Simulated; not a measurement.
# CH5BClN: a spread of methods and bases

How do the results and run time of CH5BClN respond when the settings are drawn wide?

The runs use an electronic-structure code, Gaussian basis; the settings change from run to run.

### Step 1. The relaxed structure

An earlier PBE0-D4 in a triple-zeta def2 set relaxation fixed the geometry.

SMILES `CB(N)Cl`, 9 atoms, charge 0, spin multiplicity 1.

Atoms are counted from 1 here; the program's logs count them from 0.

Bond lengths: C1–B2 1.563 Å, C1–H5 1.094 Å, C1–H6 1.093 Å, C1–H7 1.094 Å, B2–N3 1.389 Å, B2–Cl4 1.786 Å, N3–H8 1.005 Å, N3–H9 1.005 Å. Angles: B2–C1–H5 110.4°, B2–C1–H6 113.2°, B2–C1–H7 110.4°, H5–C1–H6 108.2°, H5–C1–H7 106.1°, H6–C1–H7 108.2°, C1–B2–N3 124.0°, C1–B2–Cl4 119.1°, N3–B2–Cl4 117.0°, B2–N3–H8 123.0°, B2–N3–H9 122.4°, H8–N3–H9 114.6°.

### Step 2. RPA/STO-3G

This run has atoms shaken by 0.08 Å, correlated electrons set to all.

The input, in.yaml:

```yaml
crystal:
  periodic: [false, false, false]
  atoms:
    - {symbol: C, position_ang: [0.074713, 1.066224, -0.629778]}
    - {symbol: B, position_ang: [-0.179921, -0.368705, -0.169513]}
    - {symbol: N, position_ang: [0.099390, -0.928615, 1.142612]}
    - {symbol: Cl, position_ang: [-1.042691, -1.507365, -1.165920]}
    - {symbol: H, position_ang: [0.796849, 0.879696, -1.542132]}
    - {symbol: H, position_ang: [0.630244, 1.583956, 0.157916]}
    - {symbol: H, position_ang: [-1.003991, 1.555689, -0.923748]}
    - {symbol: H, position_ang: [-0.051372, -1.679007, 1.442507]}
    - {symbol: H, position_ang: [0.623040, -0.406220, 1.876879]}
basis:
  gaussian: {orbitals: STO-3G}
hamiltonian: {xc: {name: HSE06}}
correlation: {method: rpa, electrons: all}
```

On the command line:

```
dft run in.yaml --threads 2 --pin off --events-out ev --progress --plain --max-ram 32768MiB --backend cpu
```

The log of the run:

```text
Functional definition: HSE06
  name "HSE06"
  cite "Heyd, Scuseria & Ernzerhof, J. Chem. Phys. 118, 8207 (2003) doi:10.1063/1.1564060"
  cite "Krukau, Vydrov, Izmaylov & Scuseria, J. Chem. Phys. 125, 224106 (2006) doi:10.1063/1.2404663"
  cite "Heyd & Scuseria, J. Chem. Phys. 120, 7274 (2004) doi:10.1063/1.1668634"
  cite "Ernzerhof & Perdew, J. Chem. Phys. 109, 3313 (1998) doi:10.1063/1.476928"
  cite "Perdew, Burke & Ernzerhof, Phys. Rev. Lett. 77, 3865 (1996) doi:10.1103/PhysRevLett.77.3865"
  parent pbe
  parameter a = 0.25
  parameter omega = 0.11/bohr
  # The whole range is PBE's own exchange, as in plane waves. The composition of these papers is wPBEh.
  exchange = pbe_x - a*pbe_x_sr(omega) + a*exact_x_sr(omega)
  correlation = pbe_c
372 factors; integrals over basis functions are off by at most 8.8e-5 eV
69 factors; integrals over basis functions are off by at most 1.9e-7 eV
mean field evaluation 1: about -15621.7295 eV, gradient 1.7e1 eV
mean field evaluation 2: about -15621.6907 eV, gradient 1.7e1 eV
mean field evaluation 4: about -15622.6675 eV, gradient 2.4e0 eV
mean field evaluation 8: about -15622.6886 eV, gradient 2.3e-2 eV
mean field -15622.68861905 eV, -574.1232173115 hartree, gradient 2.2e-6 eV, S^2 0.000000; 0 other end points of the search recorded, 0 dependent functions left out
reference -15592.36479105 eV, -573.0088371866 hartree; 20, 20 occupied and 9, 9 virtual orbitals, 372 factors
Total energy: -15599.78869897 eV, -573.2816607707 hartree
```

Run time: 0.65 s. Hardware: 2 threads of AMD EPYC 7R13, shared host.

### Step 3. r2SCANh/STO-3G

Options: D4 dispersion.

The input, in.yaml:

```yaml
crystal:
  periodic: [false, false, false]
  atoms:
    - {symbol: C, position_ang: [0.142490, 0.994888, -0.646228]}
    - {symbol: B, position_ang: [-0.222491, -0.435608, -0.132379]}
    - {symbol: N, position_ang: [0.119054, -0.919610, 1.123970]}
    - {symbol: Cl, position_ang: [-1.133550, -1.536476, -1.204240]}
    - {symbol: H, position_ang: [0.740451, 0.930341, -1.559903]}
    - {symbol: H, position_ang: [0.698520, 1.586397, 0.084992]}
    - {symbol: H, position_ang: [-0.763567, 1.545984, -0.914302]}
    - {symbol: H, position_ang: [-0.123401, -1.842927, 1.439550]}
    - {symbol: H, position_ang: [0.630995, -0.369491, 1.791439]}
basis:
  gaussian: {orbitals: STO-3G}
hamiltonian: {xc: {name: r2SCANh}, dispersion: d4}
output: {forces: true}
```

Launched as before.

The log of the run (excerpt; [...] marks lines left out):

```text
Functional definition: r2SCANh
  name "r2SCANh"
  cite "Bursch, Neugebauer, Ehlert & Grimme, J. Chem. Phys. 156, 134105 (2022) doi:10.1063/5.0086040"
  cite "Furness, Kaplan, Ning, Perdew & Sun, J. Phys. Chem. Lett. 11, 8208 (2020) doi:10.1021/acs.jpclett.0c02405"
  cite "Furness, Kaplan, Ning, Perdew & Sun, J. Phys. Chem. Lett. 11, 9248 (2020) doi:10.1021/acs.jpclett.0c03077"
  parent r2scan
[...]
370 factors; integrals over basis functions are off by at most 8.9e-5 eV
[...]
mean field -15631.24183000 eV, -574.4375420164 hartree, gradient 2.9e-5 eV, S^2 0.000000; 0 other end points of the search recorded, 0 dependent functions left out
[...]
reference -15631.24183501 eV, -574.4375422003 hartree; 20, 20 occupied and 9, 9 virtual orbitals, 370 factors
Total energy: -15631.28216589 eV, -574.4390243328 hartree
Atom 0 at     0.142490     0.994888    -0.646228 Å, force     0.032842     0.131240    -0.048964 eV/Å
Atom 1 at    -0.222491    -0.435608    -0.132379 Å, force     0.247137     0.022530     0.552803 eV/Å
Atom 2 at     0.119054    -0.919610     1.123970 Å, force    -0.503660     0.712255    -1.850980 eV/Å
Atom 3 at    -1.133550    -1.536476    -1.204240 Å, force    -0.292028    -0.385639    -0.312049 eV/Å
Atom 4 at     0.740451     0.930341    -1.559903 Å, force     0.105335     0.017563    -0.094063 eV/Å
Atom 5 at     0.698520     1.586397     0.084992 Å, force     0.045125     0.031144     0.075703 eV/Å
Atom 6 at    -0.763567     1.545984    -0.914302 Å, force    -0.099686     0.101755    -0.006077 eV/Å
Atom 7 at    -0.123401    -1.842927     1.439550 Å, force    -0.338836    -1.438499     0.582170 eV/Å
Atom 8 at     0.630995    -0.369491     1.791439 Å, force     0.803771     0.807650     1.101458 eV/Å
Dipole moment:     0.316011     0.150715     0.592064 e Å
```

Run time: 0.85 s. Hardware: 2 threads of AMD EPYC 7R13, shared host.

Largest force 2.046 eV/Å, dipole 3.30 D.

### Step 4. PBEsol/aug-cc-pVDZ

Options: a point charge of -1.00 e beside it, D3(BJ) with three-body dispersion, high accuracy, the search for lower states set to off.

Edit in.yaml of step 3 so:

```diff
@@ -13,4 +13,5 @@
 basis:
-  gaussian: {orbitals: STO-3G}
-hamiltonian: {xc: {name: r2SCANh}, dispersion: d4}
-output: {forces: true}
+  gaussian: {orbitals: aug-cc-pVDZ, point_charges: [{charge: -1.00, position_ang: [4.999, 0.440, 0.462]}]}
+hamiltonian: {xc: {name: PBEsol}, dispersion: d3bjatm}
+accuracy: high
+scf: {lower_state_search: off}
```

Launched as before.

The log of the run (excerpt; [...] marks lines left out):

```text
Functional definition: PBEsol
  name "PBEsol"
  cite "Perdew et al., Phys. Rev. Lett. 100, 136406 (2008) doi:10.1103/PhysRevLett.100.136406"
  cite "Perdew, Burke & Ernzerhof, Phys. Rev. Lett. 77, 3865 (1996) doi:10.1103/PhysRevLett.77.3865"
  parent pbesol
[...]
2810 factors; integrals over basis functions are off by at most 3.4e-9 eV
[...]
mean field -15768.64408996 eV, -579.4869819353 hartree, gradient 3.9e-8 eV, S^2 0.000000; 0 other end points of the search recorded, 0 dependent functions left out
reference -15768.64409851 eV, -579.4869822494 hartree; 20, 20 occupied and 121, 121 virtual orbitals, 2810 factors
Total energy: -15768.70700811 eV, -579.4892941345 hartree
Checks for a lower state left out: stability, starts, cluster_reference, orbital_swaps, neighbouring_geometries, increment
```

Wall time 4.2 s (2 threads of AMD EPYC 7R13, shared host); peak memory 0.44 GiB.

### Step 5. B97/cc-pVTZ

This run has atoms shaken by 0.08 Å, the search for lower states set to full.

The input, in.yaml:

```yaml
crystal:
  periodic: [false, false, false]
  atoms:
    - {symbol: C, position_ang: [0.026581, 0.937202, -0.569011]}
    - {symbol: B, position_ang: [-0.159347, -0.279125, -0.137997]}
    - {symbol: N, position_ang: [0.139055, -0.973037, 1.016010]}
    - {symbol: Cl, position_ang: [-1.089542, -1.558187, -1.199314]}
    - {symbol: H, position_ang: [0.661320, 1.036399, -1.504157]}
    - {symbol: H, position_ang: [0.663367, 1.647412, 0.045955]}
    - {symbol: H, position_ang: [-0.820358, 1.458795, -0.969524]}
    - {symbol: H, position_ang: [-0.189465, -1.843343, 1.251850]}
    - {symbol: H, position_ang: [0.560237, -0.420248, 1.738285]}
basis:
  gaussian: {orbitals: cc-pVTZ}
hamiltonian: {xc: {name: B97}}
scf: {lower_state_search: full}
output: {forces: true}
```

The command is unchanged.

The log of the run (excerpt; [...] marks lines left out):

```text
Functional definition: B97
  name "B97"
  cite "Becke, J. Chem. Phys. 107, 8554 (1997) doi:10.1063/1.475007"
[...]
      + integral(e_c_pw_opposite_spin*poly(b97_u_opposite, cos0, cos1, cos2))
1139 factors; their error is unknown
[...]
mean field -15807.84565152 eV, -580.9276127506 hartree, gradient 2.4e-5 eV, S^2 0.000000; 0 other end points of the search recorded, 0 dependent functions left out
[...]
reference -15807.84567416 eV, -580.9276135826 hartree; 20, 20 occupied and 174, 174 virtual orbitals, 1139 factors
Total energy: -15807.84567416 eV, -580.9276135826 hartree
Atom 0 at     0.026581     0.937202    -0.569011 Å, force     4.336245    12.070037    -4.463935 eV/Å
Atom 1 at    -0.159347    -0.279125    -0.137997 Å, force    -2.902653   -12.394830     2.471097 eV/Å
Atom 2 at     0.139055    -0.973037     1.016010 Å, force     1.439759     3.223418     0.308486 eV/Å
Atom 3 at    -1.089542    -1.558187    -1.199314 Å, force     0.058214     0.629184    -0.314112 eV/Å
Atom 4 at     0.661320     1.036399    -1.504157 Å, force    -0.443380    -0.853883     0.546604 eV/Å
Atom 5 at     0.663367     1.647412     0.045955 Å, force    -1.096332    -0.607457     0.004080 eV/Å
Atom 6 at    -0.820358     1.458795    -0.969524 Å, force    -0.890556     0.373048     0.276801 eV/Å
Atom 7 at    -0.189465    -1.843343     1.251850 Å, force    -0.706873    -2.155677     0.516575 eV/Å
Atom 8 at     0.560237    -0.420248     1.738285 Å, force     0.205575    -0.283839     0.654404 eV/Å
Dipole moment:     0.325522     0.432985     0.465230 e Å
```

It took 5.5 s on 2 threads of AMD EPYC 7R13, shared host; peak memory 0.49 GiB.

Largest force 13.580 eV/Å, dipole 3.43 D.

### Step 6. PBE/ANO-RCC-VTZP

This run has unrestricted orbitals, density fitting with cc-pVTZ-jkfit, D3(BJ) dispersion.

The input, in.yaml:

```yaml
crystal:
  periodic: [false, false, false]
  atoms:
    - {symbol: C, position_ang: [0.142490, 0.994888, -0.646228]}
    - {symbol: B, position_ang: [-0.222491, -0.435608, -0.132379]}
    - {symbol: N, position_ang: [0.119054, -0.919610, 1.123970]}
    - {symbol: Cl, position_ang: [-1.133550, -1.536476, -1.204240]}
    - {symbol: H, position_ang: [0.740451, 0.930341, -1.559903]}
    - {symbol: H, position_ang: [0.698520, 1.586397, 0.084992]}
    - {symbol: H, position_ang: [-0.763567, 1.545984, -0.914302]}
    - {symbol: H, position_ang: [-0.123401, -1.842927, 1.439550]}
    - {symbol: H, position_ang: [0.630995, -0.369491, 1.791439]}
basis:
  gaussian: {orbitals: ANO-RCC-VTZP, fitting: {mean_field: cc-pVTZ-jkfit}}
magnetization: {spin_polarized: true, initial_magnetization: 0}
hamiltonian: {xc: {name: PBE}, dispersion: d3bj}
output: {forces: true}
```

Launched as before.

The log of the run (excerpt; [...] marks lines left out):

```text
Functional definition: PBE
  name "PBE"
  cite "Perdew, Burke & Ernzerhof, Phys. Rev. Lett. 77, 3865 (1996) doi:10.1103/PhysRevLett.77.3865"
  parent pbe
[...]
508 factors; integrals over basis functions are off by at most 4.0e-1 eV
[...]
mean field -15842.94951738 eV, -582.2176560268 hartree, gradient 7.6e-5 eV, S^2 0.000000; 0 other end points of the search recorded, 0 dependent functions left out
[...]
reference -15842.94957445 eV, -582.2176581241 hartree; 20, 20 occupied and 174, 174 virtual orbitals, 508 factors
Total energy: -15843.11670143 eV, -582.2237999273 hartree
Relativity: scalar
Atom 0 at     0.142490     0.994888    -0.646228 Å, force    -0.015994    -0.091628     0.050038 eV/Å
Atom 1 at    -0.222491    -0.435608    -0.132379 Å, force    -0.003753     0.159969    -0.162169 eV/Å
Atom 2 at     0.119054    -0.919610     1.123970 Å, force    -0.003208    -0.006141    -0.001311 eV/Å
Atom 3 at    -1.133550    -1.536476    -1.204240 Å, force    -0.131101    -0.159553    -0.152914 eV/Å
Atom 4 at     0.740451     0.930341    -1.559903 Å, force     0.105705     0.003674    -0.171022 eV/Å
Atom 5 at     0.698520     1.586397     0.084992 Å, force     0.104034     0.117102     0.130848 eV/Å
Atom 6 at    -0.763567     1.545984    -0.914302 Å, force    -0.157126     0.111476    -0.058222 eV/Å
Atom 7 at    -0.123401    -1.842927     1.439550 Å, force    -0.075740    -0.316714     0.125491 eV/Å
Atom 8 at     0.630995    -0.369491     1.791439 Å, force     0.177184     0.181815     0.239262 eV/Å
Dipole moment:     0.250484     0.132379     0.456962 e Å
```

Run time: 5.5 s. Hardware: 2 threads of AMD EPYC 7R13, shared host; peak memory 0.34 GiB.

Largest force 0.349 eV/Å, dipole 2.58 D, ⟨S²⟩ 0.000.

(Part 1 of 2 ends here.)
